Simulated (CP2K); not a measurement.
**C7H3F5 (2,3,4,5,6-pentafluorotoluene), step by step**

Wanted: a geometry optimisation (RM1), then the harmonic vibrations of C7H3F5 (2,3,4,5,6-pentafluorotoluene). 

The results are computed with CP2K 2026.2.

2 further runs of the same task are left out: 1 that didn't finish, 1 set aside as unsound or not needed.

**Experimental background.**

CRC Handbook of Chemistry and Physics quotes, for the gas at 298.15 K: heat of formation -201.4 kcal/mol.

The results are compared with them further down.

## (1) The molecule

C7H3F5 has 15 atoms, charge 0, and is taken as a singlet. As SMILES, `Cc1c(F)c(F)c(F)c(F)c1F`. The coordinates come from a GFN2-xTB relaxation. The run starts from this shape.

Bond lengths: C1–C2 1.495 Å, C2–C3 1.392 Å, C3–F4 1.338 Å, C3–C5 1.391 Å, C5–F6 1.334 Å, C5–C7 1.392 Å, C7–F8 1.333 Å, C7–C9 1.392 Å, C9–F10 1.335 Å, C2–C11 1.391 Å, C9–C11 1.391 Å, C11–F12 1.338 Å, C1–H13 1.090 Å, C1–H14 1.086 Å, C1–H15 1.087 Å. Some angles: C1–C2–C3 121.5°, C1–C2–C11 121.5°, C3–C2–C11 117.1°, C2–C3–F4 119.1°, C2–C3–C5 122.1°, F4–C3–C5 118.8°, C3–C5–F6 120.4°, C3–C5–C7 119.6°, F6–C5–C7 120.0°, C5–C7–F8 120.2°.

## (2) A geometry optimisation at RM1 (run 1)

File molecule.pdb:

```
HETATM    1 C    MOL A   1      -1.163  -1.786  -0.703  1.00  0.00           C
HETATM    2 C    MOL A   1      -0.385  -0.596  -0.242  1.00  0.00           C
HETATM    3 C    MOL A   1      -0.868   0.698  -0.411  1.00  0.00           C
HETATM    4 F    MOL A   1      -2.049   0.878  -1.014  1.00  0.00           F
HETATM    5 C    MOL A   1      -0.160   1.814   0.022  1.00  0.00           C
HETATM    6 F    MOL A   1      -0.654   3.040  -0.159  1.00  0.00           F
HETATM    7 C    MOL A   1       1.072   1.646   0.648  1.00  0.00           C
HETATM    8 F    MOL A   1       1.761   2.706   1.069  1.00  0.00           F
HETATM    9 C    MOL A   1       1.579   0.363   0.831  1.00  0.00           C
HETATM   10 F    MOL A   1       2.760   0.191   1.429  1.00  0.00           F
HETATM   11 C    MOL A   1       0.848  -0.734   0.388  1.00  0.00           C
HETATM   12 F    MOL A   1       1.351  -1.961   0.569  1.00  0.00           F
HETATM   13 H    MOL A   1      -1.818  -2.132   0.097  1.00  0.00           H
HETATM   14 H    MOL A   1      -0.492  -2.599  -0.966  1.00  0.00           H
HETATM   15 H    MOL A   1      -1.782  -1.526  -1.558  1.00  0.00           H
END
```

File molecule.inp:

```
&GLOBAL
 PROJECT_NAME molecule
 RUN_TYPE GEO_OPT
 PRINT_LEVEL LOW
&END GLOBAL
&FORCE_EVAL
 METHOD Quickstep
 &DFT
  CHARGE 0
  MULTIPLICITY 1
  &QS
   METHOD RM1
   EPS_DEFAULT 1.0E-10
   &SE
    &COULOMB
     CUTOFF [angstrom] 50
     RC_RANGE [angstrom] 0
    &END COULOMB
    &EXCHANGE
     CUTOFF [angstrom] 50
     RC_RANGE [angstrom] 0
    &END EXCHANGE
   &END SE
  &END QS
  &POISSON
   PERIODIC NONE
   POISSON_SOLVER ANALYTIC
  &END POISSON
  &SCF
   SCF_GUESS ATOMIC
   EPS_SCF 1.0E-07
   MAX_SCF 150
   ADDED_MOS 4
   &DIAGONALIZATION
    ALGORITHM STANDARD
   &END DIAGONALIZATION
   &MIXING
    METHOD DIRECT_P_MIXING
    ALPHA 0.4
   &END MIXING
  &END SCF
  &PRINT
   &MOMENTS
    PERIODIC F
    REFERENCE COM
    MAX_MOMENT 1
   &END MOMENTS
   &MULLIKEN OFF
   &END MULLIKEN
   &HIRSHFELD OFF
   &END HIRSHFELD
  &END PRINT
 &END DFT
 &SUBSYS
  &CELL
   ABC [angstrom] 16.8 17.6 15
   PERIODIC NONE
  &END CELL
  &TOPOLOGY
   COORD_FILE_NAME molecule.pdb
   COORD_FILE_FORMAT PDB
   CONN_FILE_FORMAT OFF
   &CENTER_COORDINATES
   &END CENTER_COORDINATES
  &END TOPOLOGY
 &END SUBSYS
&END FORCE_EVAL
&MOTION
 &GEO_OPT
  OPTIMIZER LBFGS
  MAX_ITER 100
  MAX_FORCE 1.0E-04
  RMS_FORCE 6.7E-05
 &END GEO_OPT
 &PRINT
  &TRAJECTORY
   &EACH
    GEO_OPT 1
   &END EACH
  &END TRAJECTORY
  &FORCES ON
   &EACH
    GEO_OPT 1
   &END EACH
  &END FORCES
  &RESTART OFF
  &END RESTART
  &RESTART_HISTORY OFF
  &END RESTART_HISTORY
 &END PRINT
&END MOTION
```

Launch:

```
$ OMP_NUM_THREADS=1 cp2k.psmp -i molecule.inp > molecule.out 2>&1
```

Standard output:

```text
CP2K| version string:                                       CP2K version 2026.2
 CP2K| Input file name                                              molecule.inp

 GLOBAL| Basis set file name                                           BASIS_SET
 GLOBAL| Potential file name                                           POTENTIAL
 GLOBAL| Coordinate file name                                       molecule.pdb
 GLOBAL| Method name                                                        CP2K
 GLOBAL| Project name                                                   molecule
 GLOBAL| Run type                                                        GEO_OPT
 GLOBAL| FFT library                                                       FFTW3
 GLOBAL| Diagonalization library                                       ScaLAPACK
 GLOBAL| Global print level                                                  LOW
 GLOBAL| Total number of message passing processes                             1
 GLOBAL| Number of threads for this process                                    1
 GLOBAL| CPU model name                                                  UNKNOWN

                                   2008 - 2015

 SEMIEMPIRICAL|                             Coulomb Integral cutoff/taper values
 SEMIEMPIRICAL| Cutoff [a.u.]                                             94.486
 SEMIEMPIRICAL| Taper  [a.u.]                                             94.486
 SEMIEMPIRICAL| Range  [a.u.]                                              0.000

 SEMIEMPIRICAL|                            Exchange Integral cutoff/taper values
 SEMIEMPIRICAL| Cutoff [a.u.]                                             94.486
 SEMIEMPIRICAL| Taper  [a.u.]                                             94.486
 SEMIEMPIRICAL| Range  [a.u.]                                              0.000

 TOTAL NUMBERS AND MAXIMUM NUMBERS

  Total number of            - Atomic kinds:                                   3
                             - Atoms:                                         15
                             - Shell sets:                                    27
                             - Shells:                                        27
                             - Primitive Cartesian functions:                162
                             - Cartesian basis functions:                     51
                             - Spherical basis functions:                     51

  Maximum angular momentum of the orbital basis functions:                     1

 SCF PARAMETERS         Density guess:                                    ATOMIC
                        --------------------------------------------------------
                        max_scf:                                             150
                        max_scf_history:                                       0
                        max_diis:                                              4
                        --------------------------------------------------------
                        eps_scf:                                        1.00E-07
                        eps_scf_history:                                0.00E+00
                        eps_diis:                                       1.00E-01
                        eps_eigval:                                     1.00E-05
                        --------------------------------------------------------
                        level_shift [a.u.]:                             0.000000
                        added MOs                                         4    0
                        --------------------------------------------------------
                        Mixing method:                           DIRECT_P_MIXING
                        --------------------------------------------------------
                        No outer SCF

 *******************************************************************************
 ***                     STARTING GEOMETRY OPTIMIZATION                      ***
 ***                                 L-BFGS                                  ***
 *******************************************************************************

 L-BFGS| RUNNING THE L-BFGS-B CODE
 L-BFGS| Machine precision = 2.220D-16

 L-BFGS| N =           45    M =            5
 L-BFGS| This problem is unconstrained.

 L-BFGS| At X0         0 variables are exactly at the bounds

 --------------------------
 OPTIMIZATION STEP:      1
 --------------------------

 Extrapolation method: initial_guess

 Number of electrons:                                                         66
 Number of occupied orbitals:                                                 33
 Number of molecular orbitals:                                                37

 Number of orbital functions:                                                 51
 Number of independent orbital functions:                                     51

 SCF WAVEFUNCTION OPTIMIZATION

[... 34 lines left out ...]
  Heat of formation [kcal/mol]:                              -199.71548313983365
[... 59 lines left out ...]
  Heat of formation [kcal/mol]:                               468.59918824931231
[... 52 lines left out ...]
  Heat of formation [kcal/mol]:                              -201.37351783218691
[... 23 lines left out ...]
 OPT| Convergence limit for RMS step size                           0.0015000000
[... 59 lines left out ...]
  Total energy [eV]:                                        -3355.41924243654466
[... 23 lines left out ...]
 OPT| Maximum step size is converged                                          NO
[... 51 lines left out ...]
  *** SCF run converged in    18 steps ***
[... 29 lines left out ...]
 OPT| Convergence limit for maximum step size                       0.0030000000
[... 31 lines left out ...]
  Step     Update method      Time    Convergence         Total energy    Change
[... 45 lines left out ...]
 OPT| Total energy [hartree]                                     -123.3097843345
[... 18 lines left out ...]
 OPT| RMS gradient is converged                                               NO
[... 49 lines left out ...]
 SE_DIPOLE| Derivative [a.u.]       0.00000000       0.00000000       0.00000000
[... 26 lines left out ...]
 OPT| Convergence limit for RMS gradient                            0.0000670000
[... 51 lines left out ...]
 SE_DIPOLE| Moment [Debye]          1.20576293       1.85180543       0.71440764
[... 24 lines left out ...]
 OPT| Maximum gradient is converged                                           NO
[... 56 lines left out ...]
 SE_DIPOLE| Moment [a.u.]           0.46844916       0.71600736       0.27672477
[... 24 lines left out ...]
 OPT| Convergence limit for maximum gradient                        0.0001000000
[... 56 lines left out ...]
 SE_DIPOLE| Dipole type                                             non-periodic
[... 22 lines left out ...]
 OPT| RMS step size is converged                                             YES
[... 54 lines left out ...]
  Heat of formation [kcal/mol]:                              -201.96688318437199
[... 23 lines left out ...]
 OPT| Convergence limit for RMS step size                           0.0015000000
[... 52 lines left out ...]
  Total energy [eV]:                                        -3355.43750540788460
[... 23 lines left out ...]
 OPT| Maximum step size is converged                                          NO
[... 49 lines left out ...]
  *** SCF run converged in    16 steps ***
[... 29 lines left out ...]
 OPT| Convergence limit for maximum step size                       0.0030000000
[... 31 lines left out ...]
  Step     Update method      Time    Convergence         Total energy    Change
[... 42 lines left out ...]
 OPT| Total energy [hartree]                                     -123.3100745897
[... 18 lines left out ...]
 OPT| RMS gradient is converged                                               NO
[... 47 lines left out ...]
 SE_DIPOLE| Derivative [a.u.]       0.00000000       0.00000000       0.00000000
[... 26 lines left out ...]
 OPT| Convergence limit for RMS gradient                            0.0000670000
[... 52 lines left out ...]
 SE_DIPOLE| Moment [Debye]          1.19394875       1.82530495       0.70765892
[... 24 lines left out ...]
 OPT| Maximum gradient is converged                                           NO
[... 53 lines left out ...]
 SE_DIPOLE| Moment [a.u.]           0.46958458       0.71802173       0.27835039
[... 24 lines left out ...]
 OPT| Convergence limit for maximum gradient                        0.0001000000
[... 52 lines left out ...]
 SE_DIPOLE| Dipole type                                             non-periodic
[... 22 lines left out ...]
 OPT| RMS step size is converged                                             YES
[... 47 lines left out ...]
  Heat of formation [kcal/mol]:                              -201.97948858797130
[... 23 lines left out ...]
 OPT| Convergence limit for RMS step size                           0.0015000000
[... 56 lines left out ...]
  Total energy [eV]:                                        -3355.43785341178864
[... 42 lines left out ...]
  Total energy [eV]:                                        -3355.43786292327786
[... 23 lines left out ...]
 OPT| Maximum step size is converged                                         YES
[... 42 lines left out ...]
  *** SCF run converged in     9 steps ***
[... 6 lines left out ...]
  Total energy [eV]:                                        -3355.43786715391570

  Atomic reference energy [eV]:                              3346.67920044549055
  Heat of formation [kcal/mol]:                              -201.97966857611189

 SE_DIPOLE| Dipole type                                             non-periodic
 SE_DIPOLE| Moment [a.u.]           0.46908286       0.71771143       0.27901897
 SE_DIPOLE| Moment [Debye]          1.19228960       1.82424031       0.70919541
 SE_DIPOLE| Derivative [a.u.]       0.00000000       0.00000000       0.00000000

 ENERGY| Total FORCE_EVAL ( QS ) energy [hartree]           -123.310078048289569

 L-BFGS| At iterate   19    f= -1.23310D+02    |proj g|=  8.67830D-05

 OPT| **************************************************************************
 OPT| Step number                                                             19
 OPT| Optimization method                                                  LBFGS
 OPT| Total energy [hartree]                                     -123.3100780483
 OPT| Effective energy change [hartree]                            -0.0000001555
 OPT| Decrease in energy                                                     YES
 OPT| Used time [s]                                                        0.036
 OPT|
 OPT| Maximum step size                                             0.0005338382
 OPT| Convergence limit for maximum step size                       0.0030000000
 OPT| Maximum step size is converged                                         YES
 OPT|
 OPT| RMS step size                                                 0.0002093965
 OPT| Convergence limit for RMS step size                           0.0015000000
 OPT| RMS step size is converged                                             YES
 OPT|
 OPT| Maximum gradient                                              0.0000867830
 OPT| Convergence limit for maximum gradient                        0.0001000000
 OPT| Maximum gradient is converged                                          YES
 OPT|
 OPT| RMS gradient                                                  0.0000385272
 OPT| Convergence limit for RMS gradient                            0.0000670000
 OPT| RMS gradient is converged                                              YES
 OPT| **************************************************************************
 OPT| Estimated peak process memory after this step [MiB]                    139

 *******************************************************************************
 ***                    GEOMETRY OPTIMIZATION COMPLETED                      ***
 *******************************************************************************

 write_final_structure: Optimization converged, writing XYZ file gladly:
  molecule-FINAL-1_19.xyz

 write_final_structure: Optimization converged, writing CIF file gladly:
  molecule-FINAL-1_19.cif

 write_final_structure: Done!

                    Reevaluating energy at the minimum

 Extrapolation method: ASPC

 Number of electrons:                                                         66
 Number of occupied orbitals:                                                 33
 Number of molecular orbitals:                                                37

 Number of orbital functions:                                                 51
 Number of independent orbital functions:                                     51

 SCF WAVEFUNCTION OPTIMIZATION

  Step     Update method      Time    Convergence         Total energy    Change
  ------------------------------------------------------------------------------
     1 P_Mix/Diag. 0.40E+00    0.0     0.00058293      -123.3100730070 -1.23E+02
     2 P_Mix/Diag. 0.40E+00    0.0     0.00046235      -123.3100743082 -1.30E-06
     3 DIIS/Diag.  0.89E-04    0.0     0.00069610      -123.3100753552 -1.05E-06
     4 DIIS/Diag.  0.27E-04    0.0     0.00004608      -123.3100780284 -2.67E-06
     5 DIIS/Diag.  0.42E-04    0.0     0.00002990      -123.3100780019  2.65E-08
     6 DIIS/Diag.  0.32E-04    0.0     0.00010084      -123.3100780205 -1.86E-08
     7 DIIS/Diag.  0.28E-06    0.0     0.00000073      -123.3100780483 -2.77E-08
     8 DIIS/Diag.  0.13E-06    0.0     0.00000031      -123.3100780483 -5.00E-12
     9 DIIS/Diag.  0.80E-07    0.0     0.00000032      -123.3100780483 -4.55E-13
    10 DIIS/Diag.  0.38E-07    0.0     0.00000009      -123.3100780483 -9.38E-13

  *** SCF run converged in    10 steps ***

  Core-core repulsion energy [eV]:                           9557.82907232812431
  Core Hamiltonian energy [eV]:                             -5563.15097128502930
  Two-electron integral energy [eV]:                       -14700.23193639404417
  Electronic energy [eV]:                                  -12913.26693948205320

  Total energy [eV]:                                        -3355.43786715392844

  Atomic reference energy [eV]:                              3346.67920044549055
  Heat of formation [kcal/mol]:                              -201.97966857639724

 SE_DIPOLE| Dipole type                                             non-periodic
 SE_DIPOLE| Moment [a.u.]           0.46908310       0.71771156       0.27901872
 SE_DIPOLE| Moment [Debye]          1.19229020       1.82424066       0.70919477
 SE_DIPOLE| Derivative [a.u.]       0.00000000       0.00000000       0.00000000

 ENERGY| Total FORCE_EVAL ( QS ) energy [hartree]           -123.310078048289739

 MEMORY| Estimated peak process memory [MiB]                                 140

 -------------------------------------------------------------------------------
 -                                                                             -
 -                                T I M I N G                                  -
 -                                                                             -
 -------------------------------------------------------------------------------
 SUBROUTINE                       CALLS  ASD         SELF TIME        TOTAL TIME
                                MAXIMUM       AVERAGE  MAXIMUM  AVERAGE  MAXIMUM
 CP2K                                 1  1.0    0.003    0.003    1.243    1.243
 cp_geo_opt                           1  2.0    0.000    0.000    1.234    1.234
 geoopt_lbfgs                         1  3.0    0.001    0.001    1.234    1.234
 cp_eval_at                          23  5.0    0.003    0.003    1.223    1.223
 cp_opt_gopt_step                    19  4.0    0.003    0.003    1.200    1.200
 qs_forces                           22  6.0    0.002    0.002    1.188    1.188
 qs_energies                         23  6.9    0.001    0.001    1.089    1.089
 scf_env_do_scf                      23  7.9    0.001    0.001    1.002    1.002
 scf_env_do_scf_inner_loop          363  8.9    0.018    0.018    1.002    1.002
 qs_scf_new_mos                     363  9.9    0.003    0.003    0.679    0.679
 calculate_dm_sparse                385 10.9    0.002    0.002    0.359    0.359
 cp_dbcsr_plus_fm_fm_t              385 11.9    0.004    0.004    0.356    0.356
 rebuild_ks_matrix                  385 10.8    0.001    0.001    0.314    0.314
 build_se_fock_matrix               385 11.8    0.004    0.004    0.314    0.314
 qs_ks_update_qs_env                363  9.9    0.002    0.002    0.262    0.262
 -------------------------------------------------------------------------------

 -------------------------------------------------------------------------------
```

Run time: 1.6 s. Hardware: 1 thread of Arm Neoverse N1, shared host; peak memory 0.14 GiB.

The path in brief:

```csv
step,energy from the first frame kept (eV),largest force (eV/Å)
1,0.0000,0.6383
2,-0.0077,0.3164
3,-0.0129,0.2663
4,-0.0183,0.1887
5,-0.0224,0.2094
6,-0.0228,0.3522
7,-0.0249,0.0701
8,-0.0252,0.0669
9,-0.0257,0.0756
10,-0.0259,0.1360
11,-0.0261,0.0359
12,-0.0262,0.0276
13,-0.0262,0.0312
14,-0.0262,0.0137
15,-0.0263,0.0106
16,-0.0263,0.0065
17,-0.0263,0.0105
18,-0.0263,0.0125
19,-0.0263,0.0046
20,-0.0263,0.0046
```

After the run. Bond lengths: C1–C2 1.484 Å, C2–C3 1.400 Å, C3–F4 1.322 Å, C3–C5 1.408 Å, C5–F6 1.321 Å, C5–C7 1.403 Å, C7–F8 1.319 Å, C7–C9 1.403 Å, C9–F10 1.321 Å, C2–C11 1.400 Å, C9–C11 1.408 Å, C11–F12 1.322 Å, C1–H13 1.102 Å, C1–H14 1.101 Å, C1–H15 1.101 Å. Some angles: C1–C2–C3 121.1°, C1–C2–C11 121.1°, C3–C2–C11 117.8°, C2–C3–F4 120.5°, C2–C3–C5 121.6°, F4–C3–C5 117.8°, C3–C5–F6 120.0°, C3–C5–C7 119.9°, F6–C5–C7 120.1°, C5–C7–F8 120.4°.

(Part 1 of 2 ends here.)
